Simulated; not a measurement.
Geometry optimisation, DFT PBEsol, scalar-relativistic, plane waves, PAW.

input.yaml

```yaml
crystal:
  lattice:
    - [-2.694277, -4.666624, 0.0]
    - [4.041415, -2.333312, 0.0]
    - [0.0, 0.0, 4.376019]
  atoms:
    - { symbol: Be, position: [0.5, 0.33333337, 0.00016017] }
    - { symbol: Be, position: [0.5, 0.66666672, 0.50016016] }
    - { symbol: O, position: [0.5, 0.33333337, 0.37733982] }
    - { symbol: O, position: [0.5, 0.66666672, 0.87733981] }
    - { symbol: Be, position: [0.25, 0.83333336, 0.00016017] }
    - { symbol: Be, position: [0.25, 0.16666669, 0.50016016] }
    - { symbol: O, position: [0.25, 0.83333336, 0.37733982] }
    - { symbol: O, position: [0.25, 0.16666669, 0.87733981] }
    - { symbol: Be, position: [0.0, 0.33333334, 0.00016017] }
    - { symbol: Be, position: [0.0, 0.66666668, 0.50016016] }
    - { symbol: O, position: [0.0, 0.33333334, 0.37733982] }
    - { symbol: O, position: [0.0, 0.66666668, 0.87733981] }
    - { symbol: Be, position: [0.75, 0.8333334, 0.00016017] }
    - { symbol: Be, position: [0.75, 0.16666673, 0.50016016] }
    - { symbol: O, position: [0.75, 0.8333334, 0.37733982] }
    - { symbol: O, position: [0.75, 0.16666673, 0.87733981] }
    - { symbol: Ti, position: [0.2521963, 0.48975246, 1.18199727] }
basis:
  ecutwfc: 420.0
kpoints:
  mp_grid: { grid: [3, 3, 3] }
hamiltonian:
  xc: pbesol
  pseudopotentials: { kind: paw, paw: { folder: soft_1 } }
scf:
  occupations: { method: gaussian, width: 0.02 }
  lower_state_search: "off"
relax:
  f_tol: 0.03
  max_steps: 60
  adjacent_minimum: "off"
```

Launched with:

```bash
$ dft run input.yaml --threads 1 --pin off --max-ram 3072MiB --backend cpu --events-out ev --progress --plain --runs-dir out
```

Where does it end, and by what steps?

The forces met the threshold. Limits of this set-up: coarse k mesh, PAW files made for another functional, a small cell, in which the defect meets its images. After 32 steps the energy has fallen by 8.002 eV; Be6 moved furthest, 1.28 Å. Parted: Be2–O3 (1.65 → 2.26 Å), O4–Be5 (1.65 → 2.37 Å), Be6–O11 (1.65 → 2.48 Å). Joined: Be1–Be14 (2.68 → 2.05 Å), Be2–Be6 (2.69 → 2.12 Å), Be2–Be13 (2.68 → 2.21 Å), Be5–Be6 (2.68 → 2.00 Å), Be5–Be10 (2.68 → 2.08 Å).

```csv
step,energy less start (eV),largest force component (eV/Å),accepted
0,0.0000,7.995,yes
2,-4.5545,0.454,yes
4,-4.9507,1.739,yes
6,-5.7696,2.566,yes
8,-6.4595,0.437,yes
10,-6.5098,0.243,yes
12,-6.5299,0.074,yes
14,-6.5524,0.313,yes
16,-6.6823,0.487,yes
18,-6.4960,1.385,no
20,-7.0177,0.656,yes
22,-7.2567,1.072,yes
24,-7.6672,1.321,yes
26,-7.8486,1.582,yes
28,-7.8722,0.868,no
30,-7.9982,0.123,yes
32,-8.0017,0.023,yes
```

```xyz
17
Lattice="-2.6943 -4.6666 0.0000 4.0414 -2.3333 0.0000 0.0000 0.0000 4.3760" Properties=species:S:1:pos:R:3
Be -0.136 -2.952 -0.957
Be 1.538 -4.259 2.295
O -0.288 -2.998 1.858
O 0.973 -3.952 3.702
Be 3.137 -2.996 -0.568
Be -0.741 -1.669 1.154
O 2.789 -3.057 2.320
O 0.286 -1.540 4.103
Be 1.552 -0.516 0.157
Be 2.722 -1.444 2.494
O 1.500 -0.800 1.757
O 2.764 -1.452 4.072
Be 1.472 -5.154 0.271
Be -1.457 -4.054 2.295
O 1.318 -5.704 1.809
O -1.437 -3.763 3.917
Ti 1.472 -2.679 5.213
```

Whether the end is a true minimum wasn't checked by a vibrational analysis.

The run took 3.7 min on 1 thread of Arm Neoverse V2, on a shared host, peak memory 0.41 GiB.
